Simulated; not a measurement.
# NiS2 (Pa-3): probes of nuclei, edges and cores, part 4 of 4

Aim: for NiS2 (Pa-3) in the cell below, make these runs: field gradients and densities at the nuclei; the cell as listed in the source, atoms relaxed; band edges over the zone; levels beside the band edges.

DFT PBE+U (U_eff = 6.2 eV on Ni 3d), scalar-relativistic, plane waves, PAW. The steps go on from the part before.

### Step 5. Levels beside the edges

The input, input.yaml:

```yaml
crystal:
  lattice:
    - [5.8318776991, -4.9556e-06, 0.0]
    - [-4.9556e-06, 5.8284984441, 0.0]
    - [0.0, 0.0, 5.826031243]
  atoms:
    - { symbol: Ni, position: [0.0, 0.0, 0.0], spin: 1.67 }
    - { symbol: Ni, position: [0.5, 0.0, 0.5], spin: 1.67 }
    - { symbol: Ni, position: [0.5, 0.5, 0.0], spin: -1.67 }
    - { symbol: Ni, position: [0.0, 0.5, 0.5], spin: -1.67 }
    - { symbol: S, position: [0.396849518, 0.3957793463, 0.3972725799] }
    - { symbol: S, position: [0.103150482, 0.6042206537, 0.8972725799] }
    - { symbol: S, position: [0.8968495775, 0.1042205202, 0.6027272687] }
    - { symbol: S, position: [0.6031504225, 0.8957794798, 0.1027272687] }
    - { symbol: S, position: [0.603150482, 0.6042206537, 0.6027274201] }
    - { symbol: S, position: [0.896849518, 0.3957793463, 0.1027274201] }
    - { symbol: S, position: [0.1031504225, 0.8957794798, 0.3972727313] }
    - { symbol: S, position: [0.3968495775, 0.1042205202, 0.8972727313] }
basis:
  ecutwfc: 420
  ecutrho_ratio: 4
kpoints:
  mp_grid: { grid: [4, 4, 4] }
hamiltonian:
  xc: pbe
  hubbard: { sites: [{ species: Ni, l: d, u_eff: 6.2 }] }
scf:
  occupations: { method: gaussian, width: 0.05 }
  lower_state_search: "off"
output:
  forces: true
  stress: true
  eigenvalues: true
  populations: true
  hubbard: { sites: [{ species: Ni, l: d }] }
  eigenstates:
    kpoints:
      - [0.0, 0.5, 0.0]
      - [0.018563443, 0.499999984, 0.0]
      - [-0.018563443, 0.500000016, 0.0]
      - [-1.6e-08, 0.518552687, 0.0]
      - [1.6e-08, 0.481447313, 0.0]
      - [0.0, 0.5, 0.018544833]
      - [0.0, 0.5, -0.018544833]
      - [0.013126325, 0.513118719, 0.0]
      - [-0.013126325, 0.486881281, 0.0]
      - [0.013126337, 0.499999989, 0.013113177]
      - [-0.013126337, 0.500000011, -0.013113177]
      - [-1.1e-08, 0.513118731, 0.013113177]
      - [1.1e-08, 0.486881269, -0.013113177]
      - [0.0107176, 0.51071139, 0.010706865]
      - [-0.0107176, 0.48928861, -0.010706865]
      - [0.348958, 0.442708, 0.0]
      - [0.367521443, 0.442707984, 0.0]
      - [0.330394557, 0.442708016, 0.0]
      - [0.348957984, 0.461260687, 0.0]
      - [0.348958016, 0.424155313, 0.0]
      - [0.348958, 0.442708, 0.018544833]
      - [0.348958, 0.442708, -0.018544833]
      - [0.362084325, 0.455826719, 0.0]
      - [0.335831675, 0.429589281, 0.0]
      - [0.362084337, 0.442707989, 0.013113177]
      - [0.335831663, 0.442708011, -0.013113177]
      - [0.348957989, 0.455826731, 0.013113177]
      - [0.348958011, 0.429589269, -0.013113177]
      - [0.3596756, 0.45341939, 0.010706865]
      - [0.3382404, 0.43199661, -0.010706865]
    e_range: [-2.301994, 2.301994]
magnetization:
  spin_polarized: true
checkpoint:
  read: start.run
  write: ck
  compress: false
  write_wavefunctions: false
  write_every: 100000
```

It reads its starting density from start.run, saved by an earlier run on this cell.

On the command line:

```sh
dft run input.yaml --threads 8 --pin off --max-ram 22528MiB --backend cpu --events-out ev --progress --plain --runs-dir out
```

Output:

```text
Warning: RAYON_NUM_THREADS=8 ignored (pool sized by the plan → 8); use --threads N
Ni: projections on atomic orbitals take those of the free atom [Ne] 3s2 3p6 3d8 4s2, of charge +0.00 (hamiltonian.pseudopotentials.projection_atoms); the dataset's partial waves leave at most 1.6e-6 of an orbital's norm unspanned inside its sphere
S: projections on atomic orbitals take those of the free atom [Ne] 3s2 3p4, of charge +0.00 (hamiltonian.pseudopotentials.projection_atoms); the dataset's partial waves leave at most 1.6e-7 of an orbital's norm unspanned inside its sphere
Engine: dft, aarch64-unknown-linux-gnu
Pseudopotentials: kind: paw
Pseudopotential: Ni, paw, valence charge 18, recommended cutoff 420 eV (normal), Ni.paw
Pseudopotential: S, paw, valence charge 6, recommended cutoff 420 eV (normal), S.paw
Functional definition: PBE
  parameter kappa = 0.804
  parameter beta = 0.06672455060314922
  exchange = pbe_x(kappa = kappa, mu = beta*pi^2/3)
  correlation = pbe_c(beta = beta)
Crystal: 12 atoms, lattice volume = 198.033 Å³
Basis set: ecut = 420 eV, 3887 PW (Γ), exchange–correlation on 80×80×80 points (8 copies of the dense FFT grid, shifted against one another)
Bands: 77, of which v1, the nominal top of the filled ones, is band 60 counted from 1 (59 counted from 0)
Symmetry: 4 space group operations
Space group: P21/c (ITA 14), of the structure as read, at distance tolerance 5.8e-5 Å
Magnetic group: BNS 61.436 (UNI 534), of the structure as read, at distance tolerance 5.8e-5 Å
k-points: 30 of 64
Non-local potential: Ni, projectors of the file, l = 0: 3, l = 1: 2, l = 2: 3, l = 3: 1
Non-local potential: S, projectors of the file, l = 0: 2, l = 1: 2, l = 2: 2
PAW form: soft (Blöchl's): semilocal exchange-correlation on the pseudo side does not see the compensation charge
PAW one-centre angular grid: Ni, 590 points (default); XC on 64 Gauss nodes
PAW one-centre angular grid: S, 110 points (default); XC on 64 Gauss nodes
Initial density: read from a saved state, or passed on in memory by an earlier SCF of this step, an earlier step, the calling program or the single point that the run made first
Starting moments: Σ|m| = 6.68 μB on 4 of 12 sites; this step starts from the density that it was given
Initial wavefunctions: pseudopotential atomic-orbital guess
Functional: x = pbe(κ = 0.804, μ = 0.2195149727645171), c = pbe(β = 0.06672455060314922)
iter 1 solved again at ethr=2.50e-7 eV; its pass at ethr=3.10e-3 eV (dr2=3.00e-4 eV) is discarded
SCF iter   1: F=—  HF=-30570.510520 eV  |F-HF|=—  |Δ(HF+E_count)|=         —  Δρ=2.94e-7 (↑2.86e-7 ↓2.94e-7)  dr2=3.30e-10  dr2_m=8.29e-12  M=0.000 μB ∫|m|=7.087 μB  β_m=0.30  ethr=2.50e-7  ⟨swp⟩=3.2  Hψ=30921  notcnv=0
eigensolver tolerance schedule: the retry pair's looser diagonalisation over-reported the residual by 907536.58 of it (diagonalisation noise at an unbounded share of the residual, at the tolerance the schedule requests for it); recorded, not acted on — ethr = c·dr2/N_el stays at c = 1.0e-1
preconditioner: auto → Resta (q_TF=auto, 2.510 Å⁻¹)  ε∞=6.9  [insulator: Δε(μ)=0.857 eV  Ē_g=10.212 eV  σ=0.050 eV  W_gap=1.00  n_scr=56 (ndim 8)  ℏωp=24.8 eV  f_vac=0.000  D(μ)=0.00/eV (n_scr^D=0)  ε∞_Penn≈6.9]
spin=Collinear: Resta preconditioning applied to the charge; magnetization (m = ρ↑ − ρ↓) channel mixes plain (no charge-response kernel on spin).
SCF iter   2: F=—  HF=-30570.510520 eV  |F-HF|=—  |Δ(HF+E_count)|=   3.51e-8  Δρ=2.52e-7 (↑2.52e-7 ↓2.49e-7)  dr2=2.69e-10  dr2_m=1.13e-11  M=0.000 μB ∫|m|=7.087 μB  β_m=0.24  ethr=1.00e-12  ⟨swp⟩=8.2  Hψ=19487  notcnv=0
SCF iter   3: F=-30570.510520 eV  HF=-30570.510520 eV  |F-HF|=5.82e-11  |Δ(HF+E_count)|=  4.73e-11  Δρ=1.29e-7 (↑1.29e-7 ↓1.29e-7)  dr2=6.86e-11  dr2_m=2.63e-12  M=0.000 μB ∫|m|=7.087 μB  ethr=1.00e-12  ⟨swp⟩=1.0  Hψ=9492  notcnv=0
SCF 1 converged in 3 iterations: F = -30570.510520 eV  dr2 = 6.86e-11
NSCF: frozen V_eff on 30 k-points
SCF converged after 3 iterations
Magnetization: 0.0000 μB (60.0000 up, 60.0000 down)
Absolute magnetization: 7.0844 μB (∫|ρ↑−ρ↓|, with the PAW one-centre terms)
Spin contamination: 3.8513 ħ² per cell (⟨S²⟩ above its minimum at these occupations)
Per-site moments (μB) at R_I (Å): [(1.5211444628644408, 1.0138942416321988), (1.5211444628644408, 1.0138942416321985), (-1.5211442520151581, 1.0138936274327706), (-1.5211442520151581, 1.0138936274327708), (-0.036611005598273724, 0.8609553328198887), (-0.0366110055982743, 0.8609553328198887), (0.03661097940738517, 0.8609553589867402), (0.03661097940738507, 0.8609553589867407), (-0.03661100559827387, 0.8609553328198887), (-0.03661100559827396, 0.8609553328198887), (0.03661097940738501, 0.8609553589867402), (0.03661097940738485, 0.8609553589867407)]
Free energy (F): -30570.510520 eV
Harris-Foulkes:  -30570.510520 eV  (|F-HF|=5.82e-11)
Internal energy: -30570.510520 eV  (E = F + TS)
E sigma→0 (E₀):  -30570.510520 eV
Fermi energy:    10.158188 eV
--- Per-component energies (eV) ---
  E_band       = -1793.657374
  E_kinetic    = 1959.516204
  E_local      = -20216.924602  (includes V_loc(G=0)·N_el)
  E_nonlocal   = 2787.966301
  E_hartree    = 8520.626610
  E_xc         = -1107.079871
  E_vxc        = -1125.039006  (∫ρ·V_xc dr)
  E_hubbard    = 5.482107  (on-site DFT+U / exact-exchange correction)
  E_vhub       = -93.770267  (the Hubbard potential's part of the band-sum identity)
  E_paw        = -11327.255585  (= ΣΔE_a)
  E_vpaw       = -2146.662523  (= ΣTr[D̂ρ^β])
  E_aug_tail   = 0.002039  (compensation charges beyond the density's cutoff)
  E_ewald      = -11192.843724
  E_smearing   = -0.000000  (= −TS)
  E_closure    = 0.000000  (closes the sum)
  Σ components = -30570.510520   (vs F -30570.510520, Δ=0.00e0)
--- Forces (eV/Å), atoms counted from 1 ---
  atom   1  Ni     0.00000000    -0.00000000    -0.00000000
  atom   2  Ni     0.00000000    -0.00000000     0.00000000
  atom   3  Ni     0.00000000    -0.00000000     0.00000000
  atom   4  Ni    -0.00000000    -0.00000000    -0.00000000
  atom   5  S      0.00004847    -0.00028054     0.00008010
  atom   6  S     -0.00004847     0.00028054     0.00008010
  atom   7  S      0.00005309     0.00028164    -0.00006849
  atom   8  S     -0.00005309    -0.00028164    -0.00006849
  atom   9  S     -0.00004847     0.00028054    -0.00008010
  atom  10  S      0.00004847    -0.00028054    -0.00008010
  atom  11  S     -0.00005309    -0.00028164     0.00006849
  atom  12  S      0.00005309     0.00028164     0.00006849
  max |Σ_I F_I| component: 0.00e0 eV/Å
--- Stress (GPa, compression-positive) ---
        0.001709       0.000114      -0.000000
        0.000114       0.001217      -0.000000
       -0.000000      -0.000000       0.000854
  P = ⅓ Tr σ = 0.0013 GPa (0.013 kbar)
--- Band table (eV; the first three rows and the last of 60) ---
  k-point 0 ↑: bands = ["-95.6248", "-95.6248", "-93.7048", "-93.7048", "-56.0531", "-56.0531", "-56.0174", "-56.0173", "-55.9115", "-55.9114", "-54.1454", "-54.1454", "-54.1310", "-54.1310", "-54.0855", "-54.0855", "-6.6471", "-5.5650", "-5.4967", "-5.4434", "-2.1723", "-2.1443", "-2.1047", "-1.3820", "2.0001", "2.0510", "2.1176", "2.1264", "3.0009", "3.0223", "3.1520", "3.3953", "3.4067", "3.5481", "3.7461", "3.8661", "4.0086", "4.0091", "4.0386", "4.0878", "4.1230", "4.3162", "4.3581", "4.4806", "4.6819", "4.7592", "4.7646", "4.7829", "4.7905", "5.6775", "5.7196", "5.8808", "6.2788", "6.3190", "6.3308", "7.5040", "7.8492", "8.5186", "8.8136", "9.6375", "10.9578", "11.1395", "11.2348", "11.5760", "11.8518", "12.4867", "12.5146", "12.5352", "13.8778", "15.6084", "15.6334", "15.6554", "15.7580", "15.8870", "15.9109", "16.7756", "16.8019"]
  k-point 1 ↑: bands = ["-95.6248", "-95.6248", "-93.7048", "-93.7048", "-56.0531", "-56.0531", "-56.0174", "-56.0174", "-55.9115", "-55.9114", "-54.1454", "-54.1454", "-54.1310", "-54.1310", "-54.0855", "-54.0855", "-6.5011", "-5.7057", "-5.4746", "-5.4705", "-2.1797", "-2.1380", "-2.0498", "-1.5748", "2.0397", "2.1055", "2.1766", "2.2543", "2.7191", "2.9617", "3.0608", "3.2082", "3.3557", "3.4055", "3.5090", "3.6277", "3.7119", "3.8796", "4.0402", "4.1190", "4.2327", "4.3147", "4.3681", "4.4453", "4.5568", "4.9009", "5.2878", "5.3752", "5.4686", "5.4755", "5.9632", "6.0354", "6.2519", "6.5975", "6.8430", "7.5722", "7.8891", "8.4623", "8.8258", "9.1752", "10.9185", "11.0712", "11.2189", "11.3789", "11.8147", "12.0127", "12.2653", "12.3305", "14.1741", "14.6261", "14.8963", "15.4430", "15.4585", "15.7321", "16.0221", "16.6307", "16.6536"]
  k-point 2 ↑: bands = ["-95.6248", "-95.6248", "-93.7048", "-93.7048", "-56.0531", "-56.0531", "-56.0174", "-56.0174", "-55.9114", "-55.9114", "-54.1454", "-54.1454", "-54.1310", "-54.1310", "-54.0855", "-54.0855", "-6.1225", "-6.1225", "-5.4523", "-5.4523", "-2.1561", "-2.1561", "-1.8784", "-1.8784", "2.0763", "2.0763", "2.2786", "2.2786", "2.7532", "2.7532", "2.9679", "2.9679", "3.3203", "3.3203", "3.4522", "3.4522", "3.6931", "3.6931", "4.0381", "4.0381", "4.2528", "4.2528", "4.4631", "4.4631", "4.9917", "4.9917", "5.2911", "5.2911", "5.7097", "5.7097", "6.2787", "6.2787", "6.8955", "6.8955", "7.4819", "7.4819", "7.8946", "7.8946", "8.7870", "8.7870", "10.9543", "10.9543", "11.2671", "11.2671", "11.7712", "11.7712", "11.9719", "11.9719", "14.1254", "14.1254", "14.8665", "14.8665", "14.9447", "14.9447", "16.4643", "16.4643", "17.1316"]
  k-point 29 ↓: bands = ["-95.6248", "-95.6248", "-93.7048", "-93.7048", "-56.0531", "-56.0531", "-56.0173", "-56.0173", "-55.9115", "-55.9115", "-54.1455", "-54.1455", "-54.1310", "-54.1310", "-54.0855", "-54.0855", "-5.7209", "-5.7209", "-5.6618", "-5.6618", "-2.4713", "-2.4713", "-2.3071", "-2.3071", "1.9710", "1.9710", "2.0018", "2.0018", "3.1101", "3.1101", "3.3385", "3.3385", "3.4657", "3.4657", "3.8521", "3.8521", "4.1277", "4.1277", "4.1366", "4.1366", "4.1741", "4.1741", "4.3097", "4.3097", "4.6739", "4.6739", "5.1108", "5.1108", "6.5105", "6.5105", "7.3016", "7.3016", "7.3743", "7.3743", "7.4172", "7.4172", "7.4398", "7.4398", "7.5130", "7.5130", "10.5876", "10.5876", "10.8353", "10.8353", "12.1022", "12.1022", "12.1847", "12.1847", "14.3074", "14.3074", "14.5169", "14.5169", "15.0666", "15.0666", "15.0896", "15.0896", "16.9619"]
Occupation matrices written to <dir>
--- Löwdin populations: 12 sites ---
  site symbol       q [e]    m [muB]
     0     Ni     17.0940     1.4744
     1     Ni     17.0940     1.4744
     2     Ni     17.0940    -1.4744
     3     Ni     17.0940    -1.4744
     4      S      6.3280    -0.0729
     5      S      6.3280    -0.0729
     6      S      6.3280     0.0729
     7      S      6.3280     0.0729
     8      S      6.3280    -0.0729
     9      S      6.3280    -0.0729
    10      S      6.3280     0.0729
    11      S      6.3280     0.0729
  spilling = 0.008335 (of n_electrons = 120.000000)
--- Occupation matrices: 4 shells (run DFT+U table (all-electron-ortho-atomic); ε = 1.28e-4) ---
  Ni0 d_3D: site group Ci (-1)
  Ni0 d_3D up     Tr n = 4.9683  λ = 0.992 0.992 0.994 0.994 0.996  [yz 0.31 (T2g 0.95) Ag(1.00) | xz 0.31 (T2g 0.94) Ag(1.00) | 2× xz 0.34 (Eg 0.60) Ag(1.00) | z2 0.42 (Eg 0.68) Ag(1.00)]
  Ni0 d_3D dn     Tr n = 3.4780  λ = 0.244 0.266 0.988 0.988 0.992  [z2 0.47 (Eg 1.00) Ag(1.00) | x2-y2 0.50 (Eg 1.00) Ag(1.00) | xz 0.49 (T2g 1.00) Ag(1.00) | yz 0.42 (T2g 1.00) Ag(1.00) | xy 0.44 (T2g 1.00) Ag(1.00)]
  Ni1 d_3D: site group Ci (-1)
  Ni1 d_3D up     Tr n = 4.9683  λ = 0.992 0.992 0.994 0.994 0.996  [yz 0.31 (T2g 0.95) Ag(1.00) | xz 0.31 (T2g 0.94) Ag(1.00) | 2× xz 0.34 (Eg 0.60) Ag(1.00) | z2 0.42 (Eg 0.68) Ag(1.00)]
  Ni1 d_3D dn     Tr n = 3.4780  λ = 0.244 0.266 0.988 0.988 0.992  [z2 0.47 (Eg 1.00) Ag(1.00) | x2-y2 0.50 (Eg 1.00) Ag(1.00) | xz 0.49 (T2g 1.00) Ag(1.00) | yz 0.42 (T2g 1.00) Ag(1.00) | xy 0.44 (T2g 1.00) Ag(1.00)]
  Ni2 d_3D: site group Ci (-1)
  Ni2 d_3D up     Tr n = 3.4780  λ = 0.244 0.266 0.988 0.988 0.992  [z2 0.47 (Eg 1.00) Ag(1.00) | x2-y2 0.50 (Eg 1.00) Ag(1.00) | xz 0.49 (T2g 1.00) Ag(1.00) | yz 0.42 (T2g 1.00) Ag(1.00) | xy 0.44 (T2g 1.00) Ag(1.00)]
  Ni2 d_3D dn     Tr n = 4.9683  λ = 0.992 0.992 0.994 0.994 0.996  [yz 0.31 (T2g 0.95) Ag(1.00) | xz 0.31 (T2g 0.94) Ag(1.00) | 2× xz 0.34 (Eg 0.60) Ag(1.00) | z2 0.42 (Eg 0.68) Ag(1.00)]
  Ni3 d_3D: site group Ci (-1)
  Ni3 d_3D up     Tr n = 3.4780  λ = 0.244 0.266 0.988 0.988 0.992  [z2 0.47 (Eg 1.00) Ag(1.00) | x2-y2 0.50 (Eg 1.00) Ag(1.00) | xz 0.49 (T2g 1.00) Ag(1.00) | yz 0.42 (T2g 1.00) Ag(1.00) | xy 0.44 (T2g 1.00) Ag(1.00)]
  Ni3 d_3D dn     Tr n = 4.9683  λ = 0.992 0.992 0.994 0.994 0.996  [yz 0.31 (T2g 0.95) Ag(1.00) | xz 0.31 (T2g 0.94) Ag(1.00) | 2× xz 0.34 (Eg 0.60) Ag(1.00) | z2 0.42 (Eg 0.68) Ag(1.00)]
  Tr n, λ and their labels are of the run-group-symmetrised matrices; stabiliser: 8 of 16 elements of G0×{1,Θ} (closed), max defect 2.0e-6 at τ = 2.7e-5
```

Wall time 17 s (8 threads of Arm Neoverse V1, shared host); peak memory 1.7 GiB.

In short: volume 16.503 Å³/atom, pressure 0.00 GPa, mesh gap 0.86 eV, moments in the atoms' spheres Ni 1.52, -1.52 μB.

### Step 6. What came out

This closing draws on all 4 parts.

```
                              quantity                    value
                largest field gradient  21.86 × 10²¹ V/m² at S7
  largest field gradient (listed cell)  21.38 × 10²¹ V/m² at S5
           pressure at the listed cell                  6.5 GPa
electron masses along seven directions          0.69 to 6.48 mₑ
    hole masses along seven directions          0.30 to 4.13 mₑ
```

In words: At the listed cell this level shows 6.5 GPa: it wants a larger volume, 16.50 against 15.33 Å³/atom. Open d and f shells can converge to several self-consistent states; these numbers belong to the ones reached here.
